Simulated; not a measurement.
**MgCu4Sn: one candidate structure**

Where does MgCu4Sn go from the start given, structure reported for this formula (F-43m, No. 216)?

The COD entry's cell or inner coordinates are ideal or old and differ from later refinements, so a difference from it is no clean test against experiment.

Computed with an electronic-structure code (DFT PBE, scalar-relativistic, plane waves, PAW, unless a step's input says otherwise).

## 1. Starting point

Symmetry: F-43m, No. 216, cubic system. Conventional cell: a = 7.042 Å, b = 7.042 Å, c = 7.042 Å, α = 90.00°, β = 90.00°, γ = 90.00°. Mg (site symmetry -43m) is surrounded by 12 Cu at 2.92 Å and 4 Sn at 3.05 Å. Cu (site symmetry 3m) is surrounded by 6 Cu at 2.49 Å and 3 Mg at 2.92 Å and 3 Sn at 2.92 Å. Sn (site symmetry -43m) is surrounded by 12 Cu at 2.92 Å and 4 Mg at 3.05 Å.

As a file:

```
Mg Cu Sn
1.0
     0.00000    3.52100    3.52100
     3.52100    0.00000    3.52100
     3.52100    3.52100    0.00000
Mg Cu Sn
1 4 1
Direct
  0.75000 0.75000 0.75000
  0.37500 0.87500 0.37500
  0.37500 0.37500 0.87500
  0.37500 0.37500 0.37500
  0.87500 0.37500 0.37500
  0.00000 0.00000 0.00000
```

## 2. A first look at the start

Input file input.yaml:

```yaml
crystal:
  lattice:
    - [0.0, 3.521, 3.521]
    - [3.521, 0.0, 3.521]
    - [3.521, 3.521, 0.0]
  atoms:
    - { symbol: Mg, position: [0.75, 0.75, 0.75] }
    - { symbol: Cu, position: [0.375, 0.875, 0.375] }
    - { symbol: Cu, position: [0.375, 0.375, 0.875] }
    - { symbol: Cu, position: [0.375, 0.375, 0.375] }
    - { symbol: Cu, position: [0.875, 0.375, 0.375] }
    - { symbol: Sn, position: [0.0, 0.0, 0.0] }
basis:
  ecutwfc: 420
kpoints:
  mp_grid: { grid: [4, 4, 4] }
hamiltonian:
  xc: pbe
scf:
  occupations: { method: gaussian, width: 0.1 }
  lower_state_search: "off"
output:
  forces: true
  stress: true
  eigenvalues: true
```

Started as:

```sh
$ dft run input.yaml --threads 1 --pin off --max-ram 2560MiB --backend cpu --events-out ev --progress --plain --runs-dir out
```

The log of the run, cut to the lines that bear on the results:

```text
[...]
SCF converged after 7 iterations
Free energy (F): -34449.661379 eV
[...]
E sigma→0 (E₀):  -34449.658734 eV
Entropy (-TS):   -0.005290 eV (-0.882 meV/atom)
Fermi energy:    13.923096 eV
[...]
--- Forces (eV/Å), atoms counted from 1 ---
  atom   1  Mg    -0.00000000     0.00000000    -0.00000000
  atom   2  Cu    -0.04674178     0.04674178    -0.04674178
  atom   3  Cu    -0.04674178    -0.04674178     0.04674178
  atom   4  Cu     0.04674178     0.04674178     0.04674178
  atom   5  Cu     0.04674178    -0.04674178    -0.04674178
  atom   6  Sn    -0.00000000    -0.00000000     0.00000000
[...]
--- Stress (GPa, compression-positive) ---
        1.960085       0.000000      -0.000000
        0.000000       1.960085       0.000000
       -0.000000       0.000000       1.960085
  P = ⅓ Tr σ = 1.9601 GPa (19.601 kbar)
--- Band table (eV; the first three rows and the last of 8) ---
[...]
```

Wall time 5.2 s (1 thread of Arm Neoverse V1, shared host); peak memory 0.33 GiB.

The probe gives pressure 2.0 GPa, largest force 0.08 eV/Å, gap on this mesh none (metal). The gap decides the next run's mesh: 10×10×10 points.

## 3. Relaxing cell and atoms

input.yaml, as its differences from that of step 2:

```diff
@@ -15,3 +15,3 @@
 kpoints:
-  mp_grid: { grid: [4, 4, 4] }
+  mp_grid: { grid: [10, 10, 10] }
 hamiltonian:
@@ -20,3 +20,2 @@
   occupations: { method: gaussian, width: 0.1 }
-  lower_state_search: "off"
 output:
@@ -25 +24,6 @@
   eigenvalues: true
+relax:
+  adjacent_minimum: "off"
+  f_tol: 0.01
+  max_steps: 80
+  cell: { stress_tol: 0.05 }
```

Started as:

```sh
$ dft run input.yaml --threads 1 --pin off --max-ram 2560MiB --backend cpu --events-out ev --progress --plain --runs-dir out
```

The log of the run:

```text
Warning: RAYON_NUM_THREADS=1 ignored (pool sized by the plan → 1); use --threads N
Engine: dft, aarch64-unknown-linux-gnu
Pseudopotentials: kind: paw
Pseudopotential: Mg, paw, valence charge 10, recommended cutoff 420 eV (normal), Mg.paw
Pseudopotential: Cu, paw, valence charge 19, recommended cutoff 420 eV (normal), Cu.paw
Pseudopotential: Sn, paw, valence charge 14, recommended cutoff 420 eV (normal), Sn.paw
Functional definition: PBE
  parameter kappa = 0.804
  parameter beta = 0.06672455060314922
  exchange = pbe_x(kappa = kappa, mu = beta*pi^2/3)
  correlation = pbe_c(beta = beta)
Crystal: 6 atoms, lattice volume = 87.303 Å³
Basis set: ecut = 420 eV, 1687 PW (Γ), exchange–correlation on 72×72×72 points (8 copies of the dense FFT grid, shifted against one another)
Bands: 60, of which v1, the nominal top of the filled ones, is band 50 counted from 1 (49 counted from 0)
Symmetry: 24 space group operations
Space group: F-43m (ITA 216), of the structure as read, at distance tolerance 4.4e-5 Å
k-points: 47 of 1000 (time reversal used)
Non-local potential: Mg, projectors of the file, l = 0: 3, l = 1: 2, l = 2: 1
Non-local potential: Cu, projectors of the file, l = 0: 3, l = 1: 2, l = 2: 3, l = 3: 1
Non-local potential: Sn, projectors of the file, l = 0: 2, l = 1: 2, l = 2: 2, l = 3: 2
PAW form: soft (Blöchl's): semilocal exchange-correlation on the pseudo side does not see the compensation charge
PAW one-centre angular grid: Mg, 110 points (default); XC on 64 Gauss nodes
PAW one-centre angular grid: Cu, 590 points (default); XC on 64 Gauss nodes
PAW one-centre angular grid: Sn, 590 points (default); XC on 64 Gauss nodes
Initial density: superposition of atomic densities (neutral atoms: chi_scale 0, normalization atom), corrected by the library's trained network
Initial wavefunctions: pseudopotential atomic-orbital guess
Functional: x = pbe(κ = 0.804, μ = 0.2195149727645171), c = pbe(β = 0.06672455060314922)
SCF iter   1: F=—  HF=-34449.473531 eV  |F-HF|=—  |Δ(HF+E_count)|=         —  Δρ=3.67e-3  dr2=8.11e-3  ethr=1.77e-3  ⟨swp⟩=6.4  Hψ=10141  notcnv=0  defer=20
preconditioner: auto → Kerker (q_TF=auto, 2.791 Å⁻¹)  [metal: Δε(μ)=0.020 eV  Ē_g=11.532 eV  σ=0.100 eV  W_gap=0.11  n_scr=26 (ndim 8)  ℏωp=30.8 eV  f_vac=0.000  D(μ)=0.87/eV (n_scr^D=0)]
SCF iter   2: F=—  HF=-34449.472394 eV  |F-HF|=—  |Δ(HF+E_count)|=   1.14e-3  Δρ=1.08e-3  dr2=1.23e-3  ethr=8.11e-6  ⟨swp⟩=2.0  Hψ=4715  notcnv=0  defer=37
SCF iter   3: F=—  HF=-34449.472179 eV  |F-HF|=—  |Δ(HF+E_count)|=   2.15e-4  Δρ=8.52e-4  dr2=6.79e-4  ethr=1.23e-6  ⟨swp⟩=2.6  Hψ=3923  notcnv=0  defer=37
SCF iter   4: F=—  HF=-34449.472052 eV  |F-HF|=—  |Δ(HF+E_count)|=   1.27e-4  Δρ=1.71e-4  dr2=3.58e-5  ethr=6.79e-7  ⟨swp⟩=2.0  Hψ=3484  notcnv=0  defer=37
SCF iter   5: F=—  HF=-34449.472091 eV  |F-HF|=—  |Δ(HF+E_count)|=   3.90e-5  Δρ=8.71e-5  dr2=7.27e-6  ethr=3.58e-8  ⟨swp⟩=2.0  Hψ=3805  notcnv=0  defer=37
SCF iter   6: F=—  HF=-34449.472090 eV  |F-HF|=—  |Δ(HF+E_count)|=   1.57e-6  Δρ=2.15e-5  dr2=8.35e-7  ethr=7.27e-9  ⟨swp⟩=2.0  Hψ=4101  notcnv=0  defer=37
SCF iter   7: F=—  HF=-34449.472090 eV  |F-HF|=—  |Δ(HF+E_count)|=   2.24e-7  Δρ=1.22e-5  dr2=2.94e-7  ethr=8.35e-10  ⟨swp⟩=2.0  Hψ=4829  notcnv=0  defer=37
SCF iter   8: F=-34449.472089 eV  HF=-34449.472089 eV  |F-HF|=3.10e-8  |Δ(HF+E_count)|=   9.20e-8  Δρ=3.38e-6  dr2=1.81e-8  ethr=1.00e-10  ⟨swp⟩=7.5  Hψ=13436  notcnv=0
SCF 1 converged in 8 iterations: F = -34449.472089 eV  dr2 = 1.81e-8
relax step   1: F+E_penalty+E_count = -34449.47208939 eV  Δ(F+E_penalty+E_count) = +0.000e0 eV  max|allowed force component| = 7.241e-2 eV/Å  Δτ_max = 0.0000 Å  P = +1.863 GPa  Ω = 87.303 Å³  (8 SCF iters, dr2 threshold 1.00e-7 eV, accepted)
Crystal: 6 atoms, lattice volume = 88.519 Å³
Basis set: ecut = 420 eV, 1759 PW (Γ), exchange–correlation on 72×72×72 points (8 copies of the dense FFT grid, shifted against one another)
Initial density: handed on by an earlier stage of this run
Initial wavefunctions: those handed on with the density
iter 1 solved again at ethr=1.44e-5 eV; its pass at ethr=3.10e-3 eV (dr2=1.44e-2 eV) is discarded
SCF iter   1: F=—  HF=-34449.483608 eV  |F-HF|=—  |Δ(HF+E_count)|=         —  Δρ=4.69e-3  dr2=1.40e-2  ethr=1.44e-5  ⟨swp⟩=1.5  Hψ=11214  notcnv=0
preconditioner: auto → Kerker (q_TF=auto, 2.784 Å⁻¹)  [metal: Δε(μ)=0.011 eV  Ē_g=11.462 eV  σ=0.100 eV  W_gap=0.06  n_scr=26 (ndim 8)  ℏωp=30.6 eV  f_vac=0.000  D(μ)=0.87/eV (n_scr^D=0)]
SCF iter   2: F=—  HF=-34449.481357 eV  |F-HF|=—  |Δ(HF+E_count)|=   2.25e-3  Δρ=9.06e-4  dr2=8.99e-4  ethr=1.40e-5  ⟨swp⟩=2.0  Hψ=3602  notcnv=0
SCF iter   3: F=—  HF=-34449.481011 eV  |F-HF|=—  |Δ(HF+E_count)|=   3.46e-4  Δρ=7.07e-4  dr2=5.39e-4  ethr=8.99e-7  ⟨swp⟩=2.0  Hψ=3706  notcnv=0
SCF iter   4: F=—  HF=-34449.480965 eV  |F-HF|=—  |Δ(HF+E_count)|=   4.62e-5  Δρ=1.74e-4  dr2=3.06e-5  ethr=5.39e-7  ⟨swp⟩=2.1  Hψ=3568  notcnv=0
SCF iter   5: F=—  HF=-34449.480975 eV  |F-HF|=—  |Δ(HF+E_count)|=   1.03e-5  Δρ=4.16e-5  dr2=3.83e-6  ethr=3.06e-8  ⟨swp⟩=2.0  Hψ=3939  notcnv=0
SCF iter   6: F=-34449.480974 eV  HF=-34449.480975 eV  |F-HF|=3.95e-7  |Δ(HF+E_count)|=   8.39e-7  Δρ=1.65e-5  dr2=5.30e-7  ethr=6.00e-10  ⟨swp⟩=6.1  Hψ=11480  notcnv=0
SCF 2 converged in 6 iterations: F = -34449.480974 eV  dr2 = 5.30e-7
relax step   2: F+E_penalty+E_count = -34449.48097412 eV  Δ(F+E_penalty+E_count) = -8.885e-3 eV  max|allowed force component| = 4.026e-2 eV/Å  Δτ_max = 0.0025 Å  P = +0.407 GPa  Ω = 88.519 Å³  energy of the carried Pulay correction = -6.275e-4 eV  (6 SCF iters, dr2 threshold 6.00e-7 eV, accepted)
Crystal: 6 atoms, lattice volume = 88.886 Å³
Basis set: ecut = 420 eV, 1807 PW (Γ), exchange–correlation on 72×72×72 points (8 copies of the dense FFT grid, shifted against one another)
iter 1 solved again at ethr=1.30e-6 eV; its pass at ethr=3.10e-3 eV (dr2=1.30e-3 eV) is discarded
SCF iter   1: F=—  HF=-34449.481898 eV  |F-HF|=—  |Δ(HF+E_count)|=         —  Δρ=1.43e-3  dr2=1.27e-3  ethr=1.30e-6  ⟨swp⟩=2.0  Hψ=10315  notcnv=0
preconditioner: auto → Kerker (q_TF=auto, 2.782 Å⁻¹)  [metal: Δε(μ)=0.014 eV  Ē_g=11.414 eV  σ=0.100 eV  W_gap=0.08  n_scr=26 (ndim 8)  ℏωp=30.5 eV  f_vac=0.000  D(μ)=0.88/eV (n_scr^D=0)]
SCF iter   2: F=—  HF=-34449.481700 eV  |F-HF|=—  |Δ(HF+E_count)|=   1.98e-4  Δρ=3.29e-4  dr2=9.50e-5  ethr=1.27e-6  ⟨swp⟩=2.0  Hψ=3562  notcnv=0
SCF iter   3: F=—  HF=-34449.481676 eV  |F-HF|=—  |Δ(HF+E_count)|=   2.40e-5  Δρ=2.21e-4  dr2=4.87e-5  ethr=9.50e-8  ⟨swp⟩=2.0  Hψ=3420  notcnv=0
SCF iter   4: F=—  HF=-34449.481668 eV  |F-HF|=—  |Δ(HF+E_count)|=   8.10e-6  Δρ=5.20e-5  dr2=3.13e-6  ethr=4.87e-8  ⟨swp⟩=2.2  Hψ=3702  notcnv=0
iter 5 did not close the SCF: its close was put off for the readings that it lacked (scf_convergence_deferred on its scf_iter line)
SCF iter   5: F=-34449.481669 eV  HF=-34449.481669 eV  |F-HF|=2.24e-7  |Δ(HF+E_count)|=   7.12e-7  Δρ=1.42e-5  dr2=3.11e-7  ethr=3.13e-9  ⟨swp⟩=2.0  Hψ=3951  notcnv=0
SCF iter   6: F=-34449.481669 eV  HF=-34449.481669 eV  |F-HF|=5.72e-8  |Δ(HF+E_count)|=   6.96e-8  Δρ=7.71e-6  dr2=7.82e-8  ethr=3.11e-10  ⟨swp⟩=2.1  Hψ=10325  notcnv=0
SCF 3 converged in 6 iterations: F = -34449.481669 eV  dr2 = 7.82e-8
relax step   3: F+E_penalty+E_count = -34449.48166864 eV  Δ(F+E_penalty+E_count) = -6.945e-4 eV  max|allowed force component| = 1.258e-2 eV/Å  Δτ_max = 0.0023 Å  P = -0.008 GPa  Ω = 88.886 Å³  energy of the carried Pulay correction = -8.148e-4 eV  (6 SCF iters, dr2 threshold 4.13e-7 eV, accepted)
Crystal: 6 atoms, lattice volume = 88.874 Å³
iter 1 solved again at ethr=9.70e-9 eV; its pass at ethr=3.10e-3 eV (dr2=9.70e-6 eV) is discarded
SCF iter   1: F=—  HF=-34449.481714 eV  |F-HF|=—  |Δ(HF+E_count)|=         —  Δρ=1.65e-4  dr2=9.70e-6  ethr=9.70e-9  ⟨swp⟩=2.6  Hψ=9633  notcnv=0
preconditioner: auto → Kerker (q_TF=auto, 2.782 Å⁻¹)  [metal: Δε(μ)=0.016 eV  Ē_g=11.406 eV  σ=0.100 eV  W_gap=0.09  n_scr=26 (ndim 8)  ℏωp=30.5 eV  f_vac=0.000  D(μ)=0.88/eV (n_scr^D=0)]
SCF iter   2: F=—  HF=-34449.481722 eV  |F-HF|=—  |Δ(HF+E_count)|=   8.82e-6  Δρ=9.09e-5  dr2=3.20e-6  ethr=9.70e-9  ⟨swp⟩=1.0  Hψ=2820  notcnv=0
SCF iter   3: F=—  HF=-34449.481721 eV  |F-HF|=—  |Δ(HF+E_count)|=   1.07e-6  Δρ=2.95e-5  dr2=6.45e-7  ethr=3.20e-9  ⟨swp⟩=2.0  Hψ=4853  notcnv=0
SCF iter   4: F=—  HF=-34449.481721 eV  |F-HF|=—  |Δ(HF+E_count)|=   1.45e-7  Δρ=8.81e-6  dr2=1.24e-7  ethr=6.45e-10  ⟨swp⟩=2.0  Hψ=3864  notcnv=0
iter 5 did not close the SCF: its close was put off for the readings that it lacked (scf_convergence_deferred on its scf_iter line)
SCF iter   5: F=-34449.481721 eV  HF=-34449.481721 eV  |F-HF|=2.56e-9  |Δ(HF+E_count)|=   3.27e-8  Δρ=1.42e-6  dr2=2.53e-9  ethr=1.24e-10  ⟨swp⟩=2.0  Hψ=3951  notcnv=0
SCF iter   6: F=-34449.481721 eV  HF=-34449.481721 eV  |F-HF|=1.96e-10  |Δ(HF+E_count)|=  1.31e-10  Δρ=5.08e-7  dr2=3.00e-10  ethr=2.53e-12  ⟨swp⟩=2.1  Hψ=8416  notcnv=0
SCF 4 converged in 6 iterations: F = -34449.481721 eV  dr2 = 3.00e-10
relax step   4: F+E_penalty+E_count = -34449.48172115 eV  Δ(F+E_penalty+E_count) = -5.250e-5 eV  max|allowed force component| = 6.335e-4 eV/Å  Δτ_max = 0.0011 Å  P = +0.007 GPa  Ω = 88.874 Å³  energy of the carried Pulay correction = -8.090e-4 eV  (6 SCF iters, dr2 threshold 9.89e-9 eV, accepted)
Initial wavefunctions: pseudopotential atomic-orbital guess (no wavefunctions were taken with the density)
iter 1 solved again at ethr=3.62e-8 eV; its pass at ethr=3.10e-3 eV (dr2=3.62e-5 eV) is discarded
SCF iter   1: F=—  HF=-34449.481250 eV  |F-HF|=—  |Δ(HF+E_count)|=         —  Δρ=6.49e-4  dr2=7.89e-6  ethr=3.62e-8  ⟨swp⟩=4.0  Hψ=17935  notcnv=0
SCF iter   2: F=—  HF=-34449.482169 eV  |F-HF|=—  |Δ(HF+E_count)|=   9.20e-4  Δρ=3.30e-4  dr2=2.22e-6  ethr=7.89e-9  ⟨swp⟩=1.0  Hψ=2820  notcnv=0
SCF iter   3: F=—  HF=-34449.482494 eV  |F-HF|=—  |Δ(HF+E_count)|=   3.25e-4  Δρ=1.94e-5  dr2=1.06e-7  ethr=2.22e-9  ⟨swp⟩=1.0  Hψ=2820  notcnv=0
SCF iter   4: F=—  HF=-34449.482494 eV  |F-HF|=—  |Δ(HF+E_count)|=   2.82e-7  Δρ=2.92e-6  dr2=4.88e-9  ethr=1.06e-10  ⟨swp⟩=2.0  Hψ=4709  notcnv=0
SCF iter   5: F=—  HF=-34449.482494 eV  |F-HF|=—  |Δ(HF+E_count)|=   4.90e-9  Δρ=7.77e-7  dr2=2.30e-10  ethr=4.88e-12  ⟨swp⟩=2.0  Hψ=3870  notcnv=0
SCF iter   6: F=—  HF=-34449.482494 eV  |F-HF|=—  |Δ(HF+E_count)|=  2.69e-10  Δρ=4.89e-7  dr2=1.61e-10  ethr=1.00e-12  ⟨swp⟩=4.1  Hψ=9471  notcnv=0
SCF iter   7: F=-34449.482494 eV  HF=-34449.482494 eV  |F-HF|=2.18e-11  |Δ(HF+E_count)|=  2.18e-11  Δρ=1.02e-7  dr2=2.05e-11  ethr=1.00e-12  ⟨swp⟩=3.0  Hψ=9226  notcnv=0
SCF 5 converged in 7 iterations: F = -34449.482494 eV  dr2 = 2.05e-11
relax step   5: F+E_penalty+E_count = -34449.48249448 eV  Δ(F+E_penalty+E_count) = -7.733e-4 eV  max|allowed force component| = 6.393e-4 eV/Å  Δτ_max = 0.0000 Å  P = -0.004 GPa  Ω = 88.874 Å³  stress off target by 3.66e-3 GPa  SCF on the basis re-selected at this cell (its energy is not comparable with the rows above)  (7 SCF iters)
basis re-selected at this cell: Δ(F+E_penalty+E_count) = -7.733e-4 eV, ΔP = -0.010 GPa vs the last step (what re-selecting the basis moved, of the pressure what is left beyond the Pulay correction that the steps carried, after the strain that the cell walked since its last selection, with what the two solves' SCF thresholds leave and, on support functions, any second-order correction that the steps lacked; it is no measure of the basis error at this ecutwfc). This SCF's stress stands 3.66e-3 GPa from its target on what of the cell is left free (relax.cell.stress_tol is 5.00e-2 GPa) and its largest allowed force component is 6.39e-4 eV/Å (relax.f_tol is 1.00e-2 eV/Å): within both
SCF converged after 7 iterations
Free energy (F): -34449.482494 eV
Harris-Foulkes:  -34449.482494 eV  (|F-HF|=2.18e-11)
Internal energy: -34449.478078 eV  (E = F + TS)
E sigma→0 (E₀):  -34449.480286 eV
Entropy (-TS):   -0.004416 eV (-0.736 meV/atom)
Fermi energy:    13.887357 eV
--- Per-component energies (eV) ---
  E_band       = -1971.068406
  E_kinetic    = 1463.881910
  E_local      = -21114.388698  (includes V_loc(G=0)·N_el)
  E_nonlocal   = 1623.014954
  E_hartree    = 9424.902534
  E_xc         = -769.696599
  E_vxc        = -595.988722  (∫ρ·V_xc dr)
  E_paw        = -11084.140473  (= ΣΔE_a)
  E_vpaw       = -2197.394422  (= ΣTr[D̂ρ^β])
  E_aug_tail   = 0.001091  (compensation charges beyond the density's cutoff)
  E_ewald      = -13993.052798
  E_smearing   = -0.004416  (= −TS)
  E_closure    = 0.000000  (closes the sum)
  Σ components = -34449.482494   (vs F -34449.482494, Δ=0.00e0)
--- Forces (eV/Å), atoms counted from 1 ---
  atom   1  Mg    -0.00000000    -0.00000000    -0.00000000
  atom   2  Cu     0.00063934    -0.00063934     0.00063934
  atom   3  Cu     0.00063934     0.00063934    -0.00063934
  atom   4  Cu    -0.00063934    -0.00063934    -0.00063934
  atom   5  Cu    -0.00063934     0.00063934     0.00063934
  atom   6  Sn    -0.00000000    -0.00000000    -0.00000000
  max |Σ_I F_I| component: 4.78e-17 eV/Å
--- Stress (GPa, compression-positive) ---
       -0.003659      -0.000000       0.000000
       -0.000000      -0.003659       0.000000
       -0.000000       0.000000      -0.003659
  P = ⅓ Tr σ = -0.0037 GPa (-0.037 kbar)
--- Band table (eV; the first three rows and the last of 47) ---
  k-point 0: bands = ["-98.7046", "-98.6924", "-98.6924", "-98.6924", "-62.0472", "-56.1300", "-56.0980", "-56.0980", "-56.0980", "-56.0887", "-56.0887", "-56.0503", "-56.0503", "-56.0503", "-56.0173", "-56.0173", "-56.0173", "-28.8016", "-28.8016", "-28.8016", "-7.4559", "-7.4559", "-7.4559", "-7.4487", "-7.4487", "3.7155", "8.7006", "9.7075", "9.7075", "9.7075", "9.8110", "9.8110", "9.8110", "10.3734", "10.3734", "11.6012", "11.6012", "11.6012", "11.6984", "11.6984", "11.7152", "11.7152", "11.7152", "12.4235", "12.4235", "12.4235", "12.5424", "13.0342", "13.0342", "13.0342", "14.6609", "15.8975", "15.8975", "15.8975", "16.6758", "16.6758", "18.3311", "19.0495", "19.0495", "19.0495"]
  k-point 1: bands = ["-98.7043", "-98.6926", "-98.6924", "-98.6924", "-62.0472", "-56.1283", "-56.0975", "-56.0973", "-56.0973", "-56.0882", "-56.0882", "-56.0511", "-56.0511", "-56.0503", "-56.0196", "-56.0176", "-56.0176", "-28.8016", "-28.8016", "-28.8016", "-7.4559", "-7.4557", "-7.4557", "-7.4488", "-7.4488", "3.8015", "8.6841", "9.6089", "9.7270", "9.7270", "9.7998", "9.8450", "9.8450", "10.3850", "10.3850", "11.5674", "11.5674", "11.5990", "11.6005", "11.6493", "11.6493", "11.7077", "11.7077", "12.1420", "12.2758", "12.2758", "12.4235", "13.0834", "13.1633", "13.1633", "14.7003", "15.7694", "15.7694", "16.3147", "16.7043", "16.7043", "18.2790", "19.5138", "19.5138", "19.7327"]
  k-point 2: bands = ["-98.7037", "-98.6932", "-98.6923", "-98.6923", "-62.0472", "-56.1236", "-56.0956", "-56.0956", "-56.0954", "-56.0866", "-56.0866", "-56.0536", "-56.0536", "-56.0503", "-56.0264", "-56.0184", "-56.0184", "-28.8016", "-28.8016", "-28.8016", "-7.4559", "-7.4552", "-7.4552", "-7.4488", "-7.4488", "4.0546", "8.5086", "9.3949", "9.7834", "9.7834", "9.7904", "9.9401", "9.9401", "10.4224", "10.4224", "11.2595", "11.3963", "11.3963", "11.5775", "11.5775", "11.5929", "11.6148", "11.6938", "11.6938", "12.0523", "12.0523", "12.4234", "13.0784", "13.2897", "13.2897", "14.7850", "15.4953", "15.4953", "16.8580", "17.0137", "17.0137", "19.1423", "20.5947", "20.5947", "20.9858"]
  k-point 46: bands = ["-98.6987", "-98.6981", "-98.6923", "-98.6923", "-62.0472", "-56.0947", "-56.0938", "-56.0859", "-56.0858", "-56.0724", "-56.0703", "-56.0702", "-56.0676", "-56.0564", "-56.0556", "-56.0259", "-56.0258", "-28.8017", "-28.8017", "-28.8016", "-7.4559", "-7.4541", "-7.4520", "-7.4509", "-7.4483", "5.7718", "7.9001", "8.2904", "8.6589", "10.1362", "10.1939", "10.3060", "10.3737", "10.3969", "10.4339", "10.7366", "10.8006", "10.8317", "10.8828", "11.1735", "11.1776", "11.3484", "11.3688", "11.5770", "11.5786", "11.8825", "11.8863", "11.9816", "12.2067", "14.1483", "15.0020", "16.0395", "17.1599", "19.9434", "20.5469", "20.6979", "21.4757", "21.4874", "21.9472", "22.0489"]
--- Relaxed structure (4 steps of the walk, 4 accepted, 1 SCFs on fresh bases) ---
  F+E_penalty+E_count = -34449.48249448 eV   max|allowed force component| = 6.393e-4 eV/Å   (the final SCF, on the basis selected at the relaxed cell)
  cell:  # Å, volume = 88.8743 Å³
    - [-7.257900188572747e-34, 3.542001237497221, 3.542001237497221]
    - [3.542001237497221, 8.62581726815681e-34, 3.542001237497221]
    - [3.542001237497221, 3.542001237497221, 8.574066100127597e-34]
  atoms:
    - { symbol: Mg, position: [0.7499999999999999, 0.7499999999999999, 0.7499999999999999] }
    - { symbol: Cu, position: [0.3754885807483588, 0.8735342577549232, 0.3754885807483588] }
    - { symbol: Cu, position: [0.3754885807483588, 0.3754885807483588, 0.8735342577549232] }
    - { symbol: Cu, position: [0.3754885807483588, 0.3754885807483588, 0.3754885807483588] }
    - { symbol: Cu, position: [0.8735342577549232, 0.3754885807483588, 0.3754885807483588] }
    - { symbol: Sn, position: [-3.0792450226796637e-20, 1.0264150075598957e-20, 2.256949153578792e-35] }
```

It took 2.8 min on 1 thread of Arm Neoverse V1, shared host; peak memory 0.47 GiB.

The steps of the relaxation:

| step | E - E(step 1) (eV/cell) | largest force component (eV/Å) | pressure (GPa) | volume (Å³) |
| --- | --- | --- | --- | --- |
| 1 | 0.0000 | 0.0724 | 1.86 | 87.30 |
| 2 | -0.0089 | 0.0403 | 0.41 | 88.52 |
| 3 | -0.0096 | 0.0126 | -0.01 | 88.89 |
| 4 | -0.0096 | 0.0006 | 0.01 | 88.87 |
| 5 | -0.0104 | 0.0006 | 0.00 | 88.87 |

Step 1 is the start. Step 5 repeats the geometry before it on a plane-wave basis chosen anew for that cell, so its energy need not be comparable with the rows above.

Lengths and angles in the start's conventional setting:

|  | before | after | change |
| --- | --- | --- | --- |
| a (Å) | 7.042 | 7.084 | +0.6 % |
| b (Å) | 7.042 | 7.084 | +0.6 % |
| c (Å) | 7.042 | 7.084 | +0.6 % |
| volume (Å³/atom) | 14.55 | 14.81 | +1.8 % |
| shortest distance (Å) | 2.490 | 2.495 | +0.2 % |
| space group (0.01 Å) | F-43m | F-43m | same |

Forces and stress were held to the start's 24 operations: a distortion of lower symmetry was not tested.

(Continued in part 2 of 2.)
